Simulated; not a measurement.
# AlGaN+ (singlet): correlated methods under varied settings

What do other methods and options give for AlGaN+ (singlet) at this geometry, and how long do they take?

Computed with an electronic-structure code, Gaussian basis. Level: the settings change from run to run.

29 further runs of the same task are left out: 9 for a known fault of the program, 10 that didn't finish, 10 set aside as unsound or not needed.

## 1. The system

The geometry is a PBE0/def2-TZVP stationary point (not a proven minimum) of the parent state, kept for this charge and spin. No spin-orbit coupling is included. The filled d shell of Ga may be among the frozen orbitals whatever the setting's name suggests; the logs give the count.

3 atoms, charge 1, spin multiplicity 1.

Atoms are counted from 1 here; the program's logs count them from 0.

Bond lengths: Al1–N2 1.708 Å, N2–Ga3 1.780 Å. Angles: Al1–N2–Ga3 180.0°.

Geometry (Å):

```xyz
3

Al    0.0000    0.0000   -1.7321
N     0.0000    0.0000   -0.0237
Ga    0.0000    0.0000    1.7558
```

## 2. MP2 on RHF/cc-pVDZ

Contents of in.yaml:

```yaml
crystal:
  periodic: [false, false, false]
  atoms:
    - {symbol: Al, position_ang: [0.000000, 0.000000, -1.732100]}
    - {symbol: N, position_ang: [0.000000, 0.000000, -0.023700]}
    - {symbol: Ga, position_ang: [0.000000, 0.000000, 1.755800]}
basis:
  gaussian: {orbitals: cc-pVDZ}
total_charge: 1
magnetization: {spin_polarized: false}
correlation: {method: mp2, electrons: all}
accuracy: high
scf: {lower_state_search: light}
```

Started as:

```bash
$ dft run in.yaml --threads 1 --pin off --events-out ev --progress --plain --max-ram 2393MiB
```

The program printed:

```text
Functional definition: HF
  name "HF"
  cite "Fock, Z. Phys. 61, 126 (1930) doi:10.1007/BF01340294"
  parent pbe
  exchange = exact_x
  correlation = 0
1185 factors; integrals over basis functions are off by at most 4.4e-9 eV
mean field evaluation 1: about -60372.9968 eV, gradient 8.0e1 eV
mean field evaluation 2: about -60373.1034 eV, gradient 7.9e1 eV
mean field evaluation 4: about -60387.9048 eV, gradient 1.3e1 eV
mean field evaluation 8: about -60388.5940 eV, gradient 1.2e0 eV
mean field evaluation 16: about -60388.6188 eV, gradient 1.2e-8 eV
mean field evaluation 32: about -60385.9273 eV, gradient 1.4e-6 eV
mean field evaluation 64: about -60388.6187 eV, gradient 1.4e-1 eV
mean field evaluation 96: about -60374.5742 eV, gradient 1.6e1 eV
mean field evaluation 128: about -60388.6188 eV, gradient 1.8e-8 eV
mean field -60388.61876619 eV, -2219.2408067815 hartree, gradient 1.8e-8 eV, S^2 0.000000; 7 other end points of the search recorded, 0 dependent functions left out; unrestricted orbitals would lower it
unrestricted determinant -60390.30507993 eV, -2219.3027776684 hartree, S^2 0.9756
reference -60388.61876619 eV, -2219.2408067815 hartree; 25, 25 occupied and 34, 34 virtual orbitals, 1185 factors
second order -8.81311583 eV of doubles, -0.00000000 eV of singles
Total energy: -60397.43188202 eV, -2219.5646828144 hartree
```

Wall time 6 s (1 thread of Arm Neoverse V1, shared host).

## 3. MP2 on UHF/cc-pVDZ

Edit in.yaml of step 2 so:

```diff
@@ -9,5 +9,3 @@
 total_charge: 1
-magnetization: {spin_polarized: false}
-correlation: {method: mp2, electrons: all}
-accuracy: high
-scf: {lower_state_search: light}
+magnetization: {spin_polarized: true, initial_magnetization: 0}
+correlation: {method: mp2, electrons: valence}
```

Same command.

The program printed, cut to the lines that bear on the results:

```text
Functional definition: HF
  name "HF"
  cite "Fock, Z. Phys. 61, 126 (1930) doi:10.1007/BF01340294"
  parent pbe
[...]
642 factors; integrals over basis functions are off by at most 3.6e-4 eV
[...]
mean field -60390.30478956 eV, -2219.3027669974 hartree, gradient 1.6e-6 eV, S^2 0.975574; 14 other end points of the search recorded, 0 dependent functions left out
15 core orbitals not correlated: weight in the atoms' cores, before any rotation towards them, 1.000 or more for the frozen orbitals, at most 0.000 for the correlated occupied ones
reference -60390.30478956 eV, -2219.3027669974 hartree; 10, 10 occupied and 34, 34 virtual orbitals, 642 factors
second order -6.81502714 eV of doubles, -0.00000000 eV of singles
Total energy: -60397.11981669 eV, -2219.5532146253 hartree
```

It took 9.5 s on 1 thread of Arm Neoverse V1, shared host.

From the report: ⟨S²⟩ of the determinant 0.976 (pure singlet: 0.00). The determinant is far from a pure spin state, so its energy mixes those of several spin states (harmless only where they are near-degenerate, as at dissociation).

## 4. CCSDT(Q)/B on UHF/6-31G

Edit in.yaml of step 3 so:

```diff
@@ -7,5 +7,5 @@
 basis:
-  gaussian: {orbitals: cc-pVDZ}
+  gaussian: {orbitals: 6-31G}
 total_charge: 1
 magnetization: {spin_polarized: true, initial_magnetization: 0}
-correlation: {method: mp2, electrons: valence}
+correlation: {method: ccsdt_q_b, electrons: outside_noble_gas}
```

The command is unchanged.

The program printed, cut to the lines that bear on the results:

```text
Functional definition: HF
  name "HF"
  cite "Fock, Z. Phys. 61, 126 (1930) doi:10.1007/BF01340294"
  parent pbe
[...]
911 factors; integrals over basis functions are off by at most 1.3e-7 eV
[...]
mean field -60381.46817619 eV, -2218.9780274458 hartree, gradient 7.6e-6 eV, S^2 0.981061; 17 other end points of the search recorded, 0 dependent functions left out
determinant -60381.46817619 eV, -2218.9780274458 hartree, with singles and doubles -60386.05095634 eV, -2219.1464415100 hartree
determinant -60381.03910414 eV, -2218.9622593390 hartree, with singles and doubles -60385.15057260 eV, -2219.1133530180 hartree
determinant -60379.40807810 eV, -2218.9023202376 hartree, with singles and doubles -60383.58094736 eV, -2219.0556703545 hartree
determinant -60378.79707284 eV, -2218.8798662083 hartree, with singles and doubles -60382.90570976 eV, -2219.0308558302 hartree
[...]
determinant -60379.81398536 eV, -2218.9172370542 hartree, with singles and doubles -60386.04259462 eV, -2219.1461342225 hartree
determinant -60381.46817619 eV, -2218.9780274458 hartree, with singles and doubles -60386.08626270 eV, -2219.1477389947 hartree
determinant -60379.81398536 eV, -2218.9172370542 hartree, with singles and doubles -60386.04000066 eV, -2219.1460388963 hartree
20 core orbitals not correlated: weight in the atoms' cores, before any rotation towards them, 0.956 or more for the frozen orbitals, at most 0.038 for the correlated occupied ones
reference -60381.46817619 eV, -2218.9780274458 hartree; 5, 5 occupied and 26, 26 virtual orbitals, 911 factors
second order -4.49733113 eV of doubles, -0.00000000 eV of singles
cycle   1  -4.11603292 eV  change    3.8e-1 eV  update   1.5e-1
[...]
cycle   6  -5.04080902 eV  change    2.7e-7 eV  update   8.2e-8
perturbative correction -0.07974915 eV, -0.0029307271 hartree
WARN: these amplitudes may be one of several solutions (largest doubles amplitude 0.50, level shift 0.00 eV)
Total energy: -60386.58873436 eV, -2219.1662044876 hartree
```

Run time: 61 s. Hardware: 1 thread of Arm Neoverse V1, shared host; peak memory 0.52 GiB.

From the report: ⟨S²⟩ of the determinant 0.981 (pure singlet: 0.00); correlation -5.1206 eV; T1 0.086; largest double amplitude 0.50. The determinant is far from a pure spin state, so its energy mixes those of several spin states (harmless only where they are near-degenerate, as at dissociation). The report flags that the cluster equations may have other roots.

## 5. CCSDT on UHF/cc-pVDZ

Edit in.yaml of step 4 so:

```diff
@@ -7,5 +7,5 @@
 basis:
-  gaussian: {orbitals: 6-31G}
+  gaussian: {orbitals: cc-pVDZ}
 total_charge: 1
 magnetization: {spin_polarized: true, initial_magnetization: 0}
-correlation: {method: ccsdt_q_b, electrons: outside_noble_gas}
+correlation: {method: ccsdt, electrons: outside_noble_gas}
```

Launched as before.

The program printed, cut to the lines that bear on the results:

```text
Functional definition: HF
  name "HF"
  cite "Fock, Z. Phys. 61, 126 (1930) doi:10.1007/BF01340294"
  parent pbe
[...]
1120 factors; integrals over basis functions are off by at most 2.2e-7 eV
[...]
mean field -60390.30507985 eV, -2219.3027776654 hartree, gradient 1.6e-6 eV, S^2 0.975576; 17 other end points of the search recorded, 0 dependent functions left out
determinant -60390.30507985 eV, -2219.3027776654 hartree, with singles and doubles -60396.79830333 eV, -2219.5413992271 hartree
determinant -60389.97490114 eV, -2219.2906438218 hartree, with singles and doubles -60395.97912549 eV, -2219.5112949969 hartree
determinant -60388.25797775 eV, -2219.2275480509 hartree, with singles and doubles -60394.43545044 eV, -2219.4545659850 hartree
determinant -60387.80343474 eV, -2219.2108439034 hartree, with singles and doubles -60393.60698308 eV, -2219.4241203711 hartree
determinant -60387.34555067 eV, -2219.1940169740 hartree, with singles and doubles -60392.63970542 eV, -2219.3885735728 hartree
determinant -60387.28729121 eV, -2219.1918759786 hartree, with singles and doubles -60395.64492939 eV, -2219.4990135168 hartree
determinant -60388.61876611 eV, -2219.2408067785 hartree, with singles and doubles -60396.72740658 eV, -2219.5387938197 hartree
20 core orbitals not correlated: weight in the atoms' cores, before any rotation towards them, 0.977 or more for the frozen orbitals, at most 0.021 for the correlated occupied ones
reference -60390.30507985 eV, -2219.3027776654 hartree; 5, 5 occupied and 34, 34 virtual orbitals, 1120 factors
second order -6.36640608 eV of doubles, -0.00000000 eV of singles
cycle   1  -6.03876095 eV  change    3.3e-1 eV  update   1.4e-1
[...]
cycle  35  -7.03567583 eV  change   -1.7e-7 eV  update   1.2e-7
Total energy: -60397.34075567 eV, -2219.5613339830 hartree
```

It took 50 s on 1 thread of Arm Neoverse V1, shared host.

From the report: ⟨S²⟩ of the determinant 0.976 (pure singlet: 0.00); correlation -7.0357 eV; T1 0.085; largest double amplitude 0.48. The determinant is far from a pure spin state, so its energy mixes those of several spin states (harmless only where they are near-degenerate, as at dissociation).

## 6. CCSDT on RHF/cc-pVDZ

Edit in.yaml of step 5 so:

```diff
@@ -9,3 +9,4 @@
 total_charge: 1
-magnetization: {spin_polarized: true, initial_magnetization: 0}
+magnetization: {spin_polarized: false}
 correlation: {method: ccsdt, electrons: outside_noble_gas}
+output: {forces: true}
```

The command is unchanged.

The program printed, cut to the lines that bear on the results:

```text
Functional definition: HF
  name "HF"
  cite "Fock, Z. Phys. 61, 126 (1930) doi:10.1007/BF01340294"
  parent pbe
[...]
1120 factors; integrals over basis functions are off by at most 2.2e-7 eV
[...]
mean field -60388.61876611 eV, -2219.2408067785 hartree, gradient 5.3e-6 eV, S^2 0.000000; 7 other end points of the search recorded, 0 dependent functions left out; unrestricted orbitals would lower it
[...]
determinant -60388.61876611 eV, -2219.2408067785 hartree, with singles and doubles -60396.72827229 eV, -2219.5388256339 hartree
determinant -60385.92733670 eV, -2219.1418985721 hartree, with singles and doubles -60392.22400922 eV, -2219.3732970191 hartree
[...]
unrestricted determinant -60390.30507985 eV, -2219.3027776654 hartree, S^2 0.9756
20 core orbitals not correlated: weight in the atoms' cores, before any rotation towards them, 0.974 or more for the frozen orbitals, at most 0.024 for the correlated occupied ones
reference -60388.61876611 eV, -2219.2408067785 hartree; 5, 5 occupied and 34, 34 virtual orbitals, 1120 factors
second order -7.88926801 eV of doubles, -0.00000000 eV of singles
cycle   1  -7.41549797 eV  change   -7.0e-2 eV  update   1.5e-1
[...]
cycle  23  -8.74691528 eV  change   -1.5e-7 eV  update   1.8e-7
WARN: these amplitudes may be one of several solutions (largest doubles amplitude 0.44, level shift 1.53 eV)
[...]
Total energy: -60397.36568138 eV, -2219.5622499860 hartree
Atom 0 at     0.000000     0.000000    -1.732100 Å, force    -0.000000    -0.000000    -0.705557 eV/Å
Atom 1 at     0.000000     0.000000    -0.023700 Å, force     0.000000     0.000000     0.372483 eV/Å
Atom 2 at     0.000000     0.000000     1.755800 Å, force     0.000000    -0.000000     0.333075 eV/Å
Dipole moment:     0.000000     0.000000    -0.730820 e Å
```

Run time: 55 s. Hardware: 1 thread of Arm Neoverse V1, shared host; peak memory 0.3 GiB.

From the report: correlation -8.7469 eV; T1 0.052; largest double amplitude 0.44. The report flags that the cluster equations may have other roots.

## 7. The runs in one table

 † marks a result that the program doubts.

```
                    level         correlated  functions  energy (eV)   time
       MP2 on RHF/cc-pVDZ                all         59  -60397.4319    6 s
       MP2 on UHF/cc-pVDZ            valence         59  -60397.1198  9.5 s
CCSDT(Q)/B on UHF/6-31G †  outside noble gas         51  -60386.5887   61 s
     CCSDT on UHF/cc-pVDZ  outside noble gas         59  -60397.3408   50 s
   CCSDT on RHF/cc-pVDZ †  outside noble gas         59  -60397.3657   55 s
```

## 8. What came out

| quantity | value |
| --- | --- |
| runs | 5 |
| quickest | MP2 on RHF/cc-pVDZ, 6 s |
| slowest | CCSDT(Q)/B on UHF/6-31G †, 61 s |

In words: Total energies in different bases, with other cores or another treatment of relativity can't be set against each other. CCSDT(Q)/B on UHF/6-31G † took 10 times as long as MP2 on RHF/cc-pVDZ; the jobs differ in more than the method.
